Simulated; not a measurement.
# Ba2Bi3 (110): surface energy and levels, part 2 of 4

This session takes Ba2Bi3 and sets out to find the bulk's equilibrium cell, then cut the (110) surface, relax it and get its surface energy and levels.

DFT PBE, scalar-relativistic, plane waves, PAW.

## 6. The slab as cut, atoms at the bulk's places

A dipole layer in the vacuum cancels the field that periodic copies would set up if the slab's two faces differ.

Contents of input.yaml:

```yaml
crystal:
  lattice:
    - [6.9401474743, 0.0, 0.0]
    - [0.6573472441, 6.9089464874, 0.0]
    - [0.0, 0.0, 26.212540034]
  atoms:
    - { symbol: Ba, position: [0.4119029896, 0.1421249623, 0.2861225959] }
    - { symbol: Ba, position: [0.8578750377, 0.5880970104, 0.2861225959] }
    - { symbol: Bi, position: [0.919610112, 0.080389888, 0.3327395801] }
    - { symbol: Bi, position: [0.2697780273, 0.7302219727, 0.3651845613] }
    - { symbol: Bi, position: [0.6199459425, 0.3800540575, 0.3976295425] }
    - { symbol: Ba, position: [0.6816810168, 0.872346935, 0.4442465267] }
    - { symbol: Ba, position: [0.127653065, 0.3183189832, 0.4442465267] }
    - { symbol: Bi, position: [0.1893881393, 0.8106118607, 0.4908635109] }
    - { symbol: Bi, position: [0.5395560545, 0.4604439455, 0.5233084921] }
    - { symbol: Bi, position: [0.8897239698, 0.1102760302, 0.5557534733] }
    - { symbol: Ba, position: [0.9514590441, 0.6025689077, 0.6023704575] }
    - { symbol: Ba, position: [0.3974310923, 0.0485409559, 0.6023704575] }
    - { symbol: Bi, position: [0.4591661666, 0.5408338334, 0.6489874416] }
    - { symbol: Bi, position: [0.8093340818, 0.1906659182, 0.6814324229] }
    - { symbol: Bi, position: [0.1595019971, 0.8404980029, 0.7138774041] }
basis:
  ecutwfc: 420
kpoints:
  mp_grid: { grid: [5, 5, 1] }
hamiltonian:
  xc: pbe
scf:
  occupations: { method: gaussian, width: 0.1 }
output:
  forces: true
  eigenvalues: true
  write_density: true
  write_potential: true
  elf: true
  volumetric_format: npy
efield:
  axis: 3
  dipole_correction: true
  ramp_width: 0.04
```

On the command line:

```bash
$ dft run input.yaml --threads 4 --pin off --max-ram 10240MiB --backend cpu --events-out ev --progress --plain --runs-dir out
```

What it wrote:

```text
Warning: RAYON_NUM_THREADS=4 ignored (pool sized by the plan → 4); use --threads N
Engine: dft, aarch64-unknown-linux-gnu
Pseudopotentials: kind: paw
Pseudopotential: Ba, paw, valence charge 10, recommended cutoff 420 eV (normal), Ba.paw
Pseudopotential: Bi, paw, valence charge 15, recommended cutoff 420 eV (normal), Bi.paw
Functional definition: PBE
  parameter kappa = 0.804
  parameter beta = 0.06672455060314922
  exchange = pbe_x(kappa = kappa, mu = beta*pi^2/3)
  correlation = pbe_c(beta = beta)
Crystal: 15 atoms, lattice volume = 1256.868 Å³
Basis set: ecut = 420 eV, 24625 PW (Γ), exchange–correlation on 96×96×360 points (8 copies of the dense FFT grid, shifted against one another)
Bands: 117, of which v1, the nominal top of the filled ones, is band 98 counted from 1 (97 counted from 0)
Symmetry: 2 space group operations
Space group: Cm (ITA 8), of the structure as read, at distance tolerance 1.1e-4 Å
k-points: 9 of 25 (time reversal used)
Non-local potential: Ba, projectors of the file, l = 0: 3, l = 1: 2, l = 2: 2, l = 3: 2
Non-local potential: Bi, projectors of the file, l = 0: 2, l = 1: 2, l = 2: 2, l = 3: 2
PAW form: soft (Blöchl's): semilocal exchange-correlation on the pseudo side does not see the compensation charge
PAW one-centre angular grid: Ba, 194 points (default); XC on 64 Gauss nodes
PAW one-centre angular grid: Bi, 590 points (default); XC on 64 Gauss nodes
Initial density: superposition of atomic densities (neutral atoms: chi_scale 0, normalization atom), corrected by the library's trained network
Initial wavefunctions: pseudopotential atomic-orbital guess
Functional: x = pbe(κ = 0.804, μ = 0.2195149727645171), c = pbe(β = 0.06672455060314922)
SCF iter   1: F=—  HF=-147273.962200 eV  |F-HF|=—  |Δ(HF+E_count)|=         —  Δρ=3.09e-3  dr2=3.01e0  ethr=1.77e-3  p=-0.627 e·Å  D=-9.02e-2 V/Å  ΔV_dip=2.37 eV  dr2_dipole=1.73e0  V_vac-E_F(+/−)=4.59/2.23 eV  ⟨swp⟩=13.9  Hψ=6111  notcnv=0
efield: sawtooth ramp at fractional position 0.9800 (placed from the atoms, in the widest stretch of the axis that holds none; the zero of the levels goes with the place), width 0.0400; the density the first Hamiltonian is built on has a dipole p = -0.627 e·Å; the dipole correction subtracts the counter field D = -9.02e-2 V/Å, which shifts the + side's vacuum level by +2.37 eV against the − side's; the planar-averaged density in the ramp window peaks in size at 2.7e-5 e/Å³
preconditioner: auto → LDOS  [metal: Δε(μ)=0.070 eV  Ē_g=3.432 eV  σ=0.100 eV  W_gap=0.36  n_scr=168 (ndim 8)  ℏωp=6.7 eV  f_vac=0.462  D(μ)=6.99/eV (n_scr^D=20)  β→1.0]
SCF iter   2: F=—  HF=-147273.883145 eV  |F-HF|=—  |Δ(HF+E_count)|=   7.91e-2  Δρ=1.75e-3  dr2=6.06e-1  ethr=1.54e-3  p=-0.529 e·Å  D=-7.62e-2 V/Å  ΔV_dip=2.00 eV  dr2_dipole=5.19e-2  V_vac-E_F(+/−)=4.30/2.30 eV  ⟨swp⟩=3.0  Hψ=1341  notcnv=0  defer=94
SCF iter   3: F=—  HF=-147273.843197 eV  |F-HF|=—  |Δ(HF+E_count)|=   3.99e-2  Δρ=4.95e-4  dr2=3.85e-2  ethr=3.11e-4  p=-0.555 e·Å  D=-7.98e-2 V/Å  ΔV_dip=2.09 eV  dr2_dipole=2.62e-2  V_vac-E_F(+/−)=4.39/2.30 eV  ⟨swp⟩=2.0  Hψ=1173  notcnv=0  defer=94
SCF iter   4: F=—  HF=-147273.843486 eV  |F-HF|=—  |Δ(HF+E_count)|=   2.89e-4  Δρ=1.99e-4  dr2=1.42e-3  ethr=1.97e-5  p=-0.553 e·Å  D=-7.97e-2 V/Å  ΔV_dip=2.09 eV  dr2_dipole=4.47e-5  V_vac-E_F(+/−)=4.38/2.29 eV  ⟨swp⟩=1.8  Hψ=1032  notcnv=0  defer=94
SCF iter   5: F=—  HF=-147273.843633 eV  |F-HF|=—  |Δ(HF+E_count)|=   1.47e-4  Δρ=8.02e-5  dr2=5.09e-4  ethr=7.30e-7  p=-0.557 e·Å  D=-8.02e-2 V/Å  ΔV_dip=2.10 eV  dr2_dipole=8.31e-5  V_vac-E_F(+/−)=4.38/2.28 eV  ⟨swp⟩=2.0  Hψ=1788  notcnv=0  defer=94
SCF iter   6: F=—  HF=-147273.843729 eV  |F-HF|=—  |Δ(HF+E_count)|=   9.60e-5  Δρ=4.69e-5  dr2=1.39e-4  ethr=2.61e-7  p=-0.561 e·Å  D=-8.07e-2 V/Å  ΔV_dip=2.12 eV  dr2_dipole=2.67e-5  V_vac-E_F(+/−)=4.39/2.27 eV  ⟨swp⟩=2.0  Hψ=1795  notcnv=0  defer=94
SCF iter   7: F=—  HF=-147273.843742 eV  |F-HF|=—  |Δ(HF+E_count)|=   1.28e-5  Δρ=2.06e-5  dr2=1.29e-5  ethr=7.13e-8  p=-0.563 e·Å  D=-8.10e-2 V/Å  ΔV_dip=2.12 eV  dr2_dipole=2.36e-6  V_vac-E_F(+/−)=4.39/2.26 eV  ⟨swp⟩=2.1  Hψ=1797  notcnv=0  defer=94
SCF iter   8: F=—  HF=-147273.843517 eV  |F-HF|=—  |Δ(HF+E_count)|=   2.25e-4  Δρ=8.04e-6  dr2=1.81e-6  ethr=6.61e-9  p=-0.563 e·Å  D=-8.11e-2 V/Å  ΔV_dip=2.13 eV  dr2_dipole=8.87e-9  V_vac-E_F(+/−)=4.39/2.26 eV  ⟨swp⟩=2.0  Hψ=1892  notcnv=0  defer=93
SCF iter   9: F=—  HF=-147273.843517 eV  |F-HF|=—  |Δ(HF+E_count)|=   3.71e-7  Δρ=2.64e-6  dr2=3.88e-7  ethr=9.29e-10  p=-0.564 e·Å  D=-8.11e-2 V/Å  ΔV_dip=2.13 eV  dr2_dipole=1.18e-7  V_vac-E_F(+/−)=4.39/2.26 eV  ⟨swp⟩=2.3  Hψ=1801  notcnv=0  defer=93
SCF iter  10: F=-147273.843517 eV  HF=-147273.843517 eV  |F-HF|=6.11e-9  |Δ(HF+E_count)|=   5.90e-8  Δρ=9.93e-7  dr2=3.62e-8  ethr=5.13e-11  p=-0.564 e·Å  D=-8.12e-2 V/Å  ΔV_dip=2.13 eV  dr2_dipole=1.87e-10  V_vac-E_F(+/−)=4.39/2.26 eV  ⟨swp⟩=24.2  Hψ=9816  notcnv=0
WARN: efield: at this solve's end the planar-averaged density reaches 2.15e-5 e/Å³ inside the ramp window [0.9419, 0.0581] (bound 1e-5 e/Å³); the window's nearer edge stands 5.98 Å from this solve's nearest atom along the axis. Its work functions, free energy, forces, stress, dipole, levels and responses can be off, and this figure does not tell by how much. A short vacuum, a low `basis.ecutwfc` or `basis.ecutrho_ratio` and negative occupations (`scf.occupations.method`) can put density there. See the manual's quickstart, § The vacuum guard
SCF 1 converged in 10 iterations: F = -147273.843517 eV  dr2 = 3.62e-8
WARN: The output density's exchange-correlation potential varies sharply where the density is thin. Do not read a vacuum level from v_tot or v_xc, or from such a field of the output density. On a cell that repeats whose density bears no net charge and no dipole along the vacuum's axis use v_es (v_loc + v_h of the components); under efield.dipole_correction with no amplitude use v_es + v_field, which holds any external_charges[].barrier, or the levels of the report's work_function block, which leave it out; under a non-zero efield.amplitude the vacuum is tilted and has no level; on a cell that repeats and bears such a dipole with no correction it is tilted too, and efield.dipole_correction with no amplitude gives each side of its ramp a level where efield: is served; in a cell that repeats whose density bears a net charge (total_charge, or a fill off its count) it is curved and has none; of a slab under crystal.periodic whose density bears no net charge use v_es, which has a level on each side, short of where the two are joined; of another it falls or rises all the way out and has none; of a slab beside external_charges read slab_vacuum_level instead, which it has where they leave it neutral. The grid or the basis barely resolves most such structure, and the values can differ between equally converged runs; as a rule a tighter scf.convergence.dr2_threshold does not remove it. Where the density itself ripples (under the LDA too) a higher basis.ecutwfc lessens it. The files hold the spikes' plane waves up to the density's cutoff. Files: v_tot_of_output_density and the like, and their columns of v_z.tsv (output.write_potential); v_xc_of_output_density and the like, and their columns of v_comp_z.tsv (output.write_potential_components). Measured: with its Gaussian average of σ = 0.25 Å subtracted twice, the exchange-correlation potential is over 0.1 eV at 477 of the grid points where the equally averaged density (valence and model cores) is under 1e-3 e/Å³, and 0.528 eV at the most among them, at an averaged density of 3.6e-7 e/Å³. The input density's (outcome.potential() and, of a run that writes arrays, v_tot and v_xc) is over 0.1 eV, so measured, at 283 points of its own thin density, 0.248 eV at the most. See output.write_potential in the manual, Limitations
SCF converged after 10 iterations
Free energy (F): -147273.843517 eV
Harris-Foulkes:  -147273.843517 eV  (|F-HF|=6.11e-9)
Internal energy: -147273.794277 eV  (E = F + TS)
E sigma→0 (E₀):  -147273.818897 eV
Entropy (-TS):   -0.049240 eV (-3.283 meV/atom)
Fermi energy:    2.546477 eV
Dipole field:    D = -0.081163 V/Å  (p = -0.563753 e·Å, saw-weighted, corrected)
Work function:   Φ+ = 4.3860 eV   Φ− = 2.2583 eV
Levels:          The Fermi level and band energies are counted from a zero that moves with the ramp; work functions are not
Vacuum region:   at the solve's end the planar-averaged density reaches 2.15e-5 e/Å³ inside the ramp window [0.9419, 0.0581] (bound 1e-5 e/Å³)
--- Per-component energies (eV) ---
  E_band       = -2595.232462
  E_kinetic    = 3725.547976
  E_local      = -104176.603469  (includes V_loc(G=0)·N_el)
  E_nonlocal   = 5369.224808
  E_hartree    = 48689.571538
  E_xc         = -2360.924882
  E_vxc        = -2100.750100  (∫ρ·V_xc dr)
  E_paw        = -127325.594172  (= ΣΔE_a)
  E_vpaw       = -2791.411107  (= ΣTr[D̂ρ^β])
  E_aug_tail   = -0.003950  (compensation charges beyond the density's cutoff)
  E_efield     = 0.022878  (sawtooth field / dipole correction)
  E_vefield    = -0.376685  (∫n·V_field dr)
  E_ewald      = 28804.964996
  E_smearing   = -0.049240  (= −TS)
  E_closure    = 0.000000  (closes the sum)
  Σ components = -147273.843517   (vs F -147273.843517, Δ=0.00e0)
--- Forces (eV/Å), atoms counted from 1 ---
  atom   1  Ba    -0.07799157    -0.05097546     0.56169008
  atom   2  Ba     0.05813339     0.07281272     0.56169008
  atom   3  Bi    -0.02213006     0.02433556    -0.49521081
  atom   4  Bi     0.15188298    -0.16701969    -0.26754555
  atom   5  Bi    -0.07899859     0.08687162    -0.43629858
  atom   6  Ba    -0.02378022    -0.02355864    -0.05000472
  atom   7  Ba     0.02570511     0.02144192    -0.05000472
  atom   8  Bi     0.05873118    -0.06458435    -0.20718590
  atom   9  Bi    -0.17837798     0.19615519     0.27405668
  atom  10  Bi    -0.13165282     0.14477339     0.61158211
  atom  11  Ba    -0.00638596     0.12287591     0.15654910
  atom  12  Ba    -0.12171863     0.01799564     0.15654910
  atom  13  Bi    -0.17428053     0.19164940     0.20868951
  atom  14  Bi     0.60593704    -0.66632496    -0.57339398
  atom  15  Bi    -0.08506161     0.09353888    -0.45101702
  max |Σ_I F_I| component: 1.45e-4 eV/Å
--- Band table (eV; the first three rows and the last of 9) ---
  k-point 0: bands = ["-26.7191", "-26.7074", "-25.7111", "-25.6981", "-25.5100", "-25.4971", "-20.0612", "-20.0424", "-20.0377", "-20.0211", "-19.9483", "-19.9248", "-19.9192", "-19.9164", "-19.9155", "-19.8990", "-19.8930", "-19.8758", "-19.8565", "-19.8208", "-19.8178", "-19.8082", "-19.7905", "-19.7817", "-19.7744", "-19.7694", "-19.7532", "-19.7500", "-19.7402", "-19.7338", "-19.7222", "-19.7068", "-19.6999", "-19.6905", "-19.6847", "-19.6823", "-19.6821", "-19.6708", "-19.6610", "-19.6413", "-19.6371", "-19.6322", "-19.6313", "-19.6267", "-19.6238", "-19.6151", "-19.6045", "-19.5913", "-19.5679", "-19.5561", "-19.5448", "-11.9836", "-11.9430", "-11.9238", "-11.9148", "-11.8014", "-11.7986", "-11.0621", "-11.0458", "-11.0216", "-10.9285", "-10.9071", "-10.8739", "-10.8623", "-10.8090", "-10.7842", "-10.7136", "-10.6953", "-10.6751", "-8.8693", "-8.3932", "-7.9481", "-7.8300", "-7.5966", "-7.2438", "-7.0649", "-6.9595", "-6.8083", "-0.6943", "-0.1816", "-0.0687", "0.0738", "0.5180", "0.6106", "0.8232", "0.8326", "0.8831", "0.9451", "0.9801", "1.2074", "1.3627", "1.4412", "1.4888", "1.5949", "1.6677", "1.8091", "1.8906", "2.2617", "2.3211", "2.5876", "2.8033", "3.1922", "3.2951", "3.6289", "3.8465", "3.8683", "4.0015", "4.2953", "4.5508", "4.6634", "4.6880", "4.9012", "5.0444", "5.0635", "5.1351", "5.1628", "5.3732"]
  k-point 1: bands = ["-26.7181", "-26.7083", "-25.7100", "-25.6991", "-25.5089", "-25.4981", "-20.0621", "-20.0422", "-20.0372", "-20.0210", "-19.9482", "-19.9252", "-19.9194", "-19.9165", "-19.9160", "-19.8984", "-19.8930", "-19.8768", "-19.8575", "-19.8219", "-19.8130", "-19.8085", "-19.7911", "-19.7817", "-19.7775", "-19.7663", "-19.7530", "-19.7500", "-19.7363", "-19.7330", "-19.7229", "-19.7064", "-19.6996", "-19.6906", "-19.6871", "-19.6826", "-19.6824", "-19.6702", "-19.6622", "-19.6414", "-19.6396", "-19.6330", "-19.6313", "-19.6265", "-19.6241", "-19.6143", "-19.6043", "-19.5912", "-19.5678", "-19.5560", "-19.5446", "-11.9791", "-11.9403", "-11.9217", "-11.9122", "-11.8193", "-11.8019", "-11.0675", "-11.0330", "-11.0132", "-10.9420", "-10.9285", "-10.8903", "-10.8612", "-10.8042", "-10.7728", "-10.7341", "-10.7055", "-10.6912", "-8.7590", "-8.3270", "-7.9767", "-7.8784", "-7.6333", "-7.3096", "-7.1710", "-6.8886", "-6.5588", "-0.6446", "-0.5120", "-0.1467", "0.1086", "0.2741", "0.4556", "0.6061", "0.6796", "0.7727", "0.9483", "1.0131", "1.2239", "1.3266", "1.4949", "1.6010", "1.7167", "1.7646", "1.8570", "2.2877", "2.4394", "2.5051", "2.7892", "3.0784", "3.1530", "3.4822", "3.5826", "3.7611", "3.9254", "3.9975", "4.2085", "4.2983", "4.5083", "4.5873", "4.7214", "4.8384", "4.9655", "5.0226", "5.1533", "5.3255"]
  k-point 2: bands = ["-26.7160", "-26.7103", "-25.7076", "-25.7013", "-25.5065", "-25.5003", "-20.0636", "-20.0419", "-20.0363", "-20.0208", "-19.9482", "-19.9260", "-19.9196", "-19.9168", "-19.9166", "-19.8974", "-19.8930", "-19.8782", "-19.8590", "-19.8236", "-19.8090", "-19.8036", "-19.7920", "-19.7841", "-19.7817", "-19.7604", "-19.7527", "-19.7498", "-19.7330", "-19.7312", "-19.7221", "-19.7056", "-19.6990", "-19.6915", "-19.6907", "-19.6834", "-19.6821", "-19.6695", "-19.6639", "-19.6448", "-19.6415", "-19.6343", "-19.6307", "-19.6262", "-19.6245", "-19.6132", "-19.6040", "-19.5911", "-19.5676", "-19.5558", "-19.5444", "-11.9686", "-11.9469", "-11.9100", "-11.8966", "-11.8563", "-11.8108", "-11.0661", "-11.0266", "-10.9964", "-10.9702", "-10.9470", "-10.9238", "-10.8483", "-10.8079", "-10.7655", "-10.7493", "-10.7263", "-10.7161", "-8.5124", "-8.2427", "-8.0810", "-7.8751", "-7.7508", "-7.5324", "-7.0912", "-6.7108", "-6.3604", "-0.9494", "-0.4785", "-0.3602", "-0.0871", "0.1272", "0.2952", "0.4688", "0.5507", "0.6950", "0.8238", "1.0613", "1.2856", "1.3953", "1.4557", "1.5829", "1.7439", "1.9459", "2.0705", "2.5240", "2.6993", "2.8065", "3.0885", "3.1986", "3.3001", "3.6054", "3.7010", "3.8970", "3.9472", "4.0848", "4.1908", "4.2878", "4.3863", "4.4871", "4.5882", "4.6871", "4.7516", "4.8973", "5.0678", "5.2757"]
  k-point 8: bands = ["-26.7133", "-26.7130", "-25.7044", "-25.7042", "-25.5033", "-25.5032", "-20.0621", "-20.0422", "-20.0370", "-20.0209", "-19.9482", "-19.9252", "-19.9195", "-19.9165", "-19.9160", "-19.8982", "-19.8929", "-19.8768", "-19.8574", "-19.8218", "-19.8129", "-19.8087", "-19.7910", "-19.7817", "-19.7773", "-19.7662", "-19.7532", "-19.7506", "-19.7361", "-19.7331", "-19.7227", "-19.7074", "-19.6993", "-19.6906", "-19.6871", "-19.6830", "-19.6824", "-19.6702", "-19.6623", "-19.6417", "-19.6398", "-19.6335", "-19.6310", "-19.6266", "-19.6248", "-19.6144", "-19.6045", "-19.5910", "-19.5679", "-19.5556", "-19.5448", "-11.9659", "-11.9599", "-11.9465", "-11.9440", "-11.8204", "-11.7690", "-11.2027", "-11.0901", "-11.0099", "-10.9608", "-10.9491", "-10.8870", "-10.8622", "-10.8606", "-10.7557", "-10.7186", "-10.6824", "-10.6641", "-8.4058", "-8.2016", "-8.0010", "-7.9208", "-7.5797", "-7.2834", "-7.1186", "-6.8692", "-6.5429", "-0.9424", "-0.5578", "-0.5525", "-0.0963", "0.0932", "0.1086", "0.3940", "0.7620", "0.8681", "1.0838", "1.0911", "1.3216", "1.3567", "1.3643", "1.5553", "1.8739", "1.8739", "2.2970", "2.3803", "2.7925", "2.8838", "2.9627", "3.1450", "3.2801", "3.3402", "3.4608", "3.6418", "3.8011", "3.9034", "4.0048", "4.2333", "4.3888", "4.4357", "4.6566", "4.6816", "4.8879", "4.9414", "5.0450", "5.1023"]
```

It took 78 s on 4 threads of Arm Neoverse V1, shared host; peak memory 3.2 GiB.

This gives work function 4.39 eV (top face), 2.26 eV (bottom face); dipole along +c -0.564 e·Å per cell.

Axes a, b and c in the maps are those of this run's conventional cell (a, b, c = 9.338, 10.269, 26.213 Å).

Density in a lattice plane of the grid's cell (edges 10.27 and 26.21 Å, at 0.174 of the third edge), which holds Bi and Ba.

Values in e/Å³, 12 rows by 6 columns:
```
0.00 0.00 0.00 0.00 0.00 0.00
0.00 0.00 0.00 0.00 0.00 0.00
0.81 0.04 0.00 0.01 0.00 0.04
0.30 0.07 0.05 0.26 0.05 0.07
0.04 1.28 0.33 0.07 0.33 1.28
6.78 0.11 0.04 0.18 0.04 0.11
0.14 0.04 0.08 2.61 0.08 0.04
0.33 0.09 0.15 0.11 0.15 0.09
0.01 0.10 0.42 0.02 0.42 0.10
0.00 0.00 0.00 0.00 0.00 0.00
0.00 0.00 0.00 0.00 0.00 0.00
0.00 0.00 0.00 0.00 0.00 0.00
```
Columns run along the first of these edges and rows up along the second, over one cell in 6 and 12 even steps from the bottom left corner. Atoms in the plane (fractional): Bi at (1.00, 0.49), Ba at (0.78, 0.60), Ba at (0.22, 0.60), Bi at (1.00, 0.71).

ELF in the same plane.

Ten even steps from '0' (0.00) to '9' (0.86):
```
0000000000
0000000000
0000000000
5300000003
5740111047
1541444145
5162333261
0609010906
4241333142
0551333155
4610454016
4414525414
4510444015
3197323791
1089212980
1000020000
0000111000
0000000000
0000000000
0000000000
```
Columns run along the first of these edges and rows up along the second, over one cell in 10 and 20 even steps from the bottom left corner. Atoms in the plane (fractional): Bi at (1.00, 0.49), Ba at (0.78, 0.60), Ba at (0.22, 0.60), Bi at (1.00, 0.71).

Both are smooth fields of the valence electrons: close to the nuclei they are not physical.

The highest ELF values outside the cores: 0.71 beside Bi, off the lines to its neighbours, 1.6 Å from Bi; 0.61 outside the outer layer, 1.8 Å from Bi.

(Part 2 of 4 ends here.)
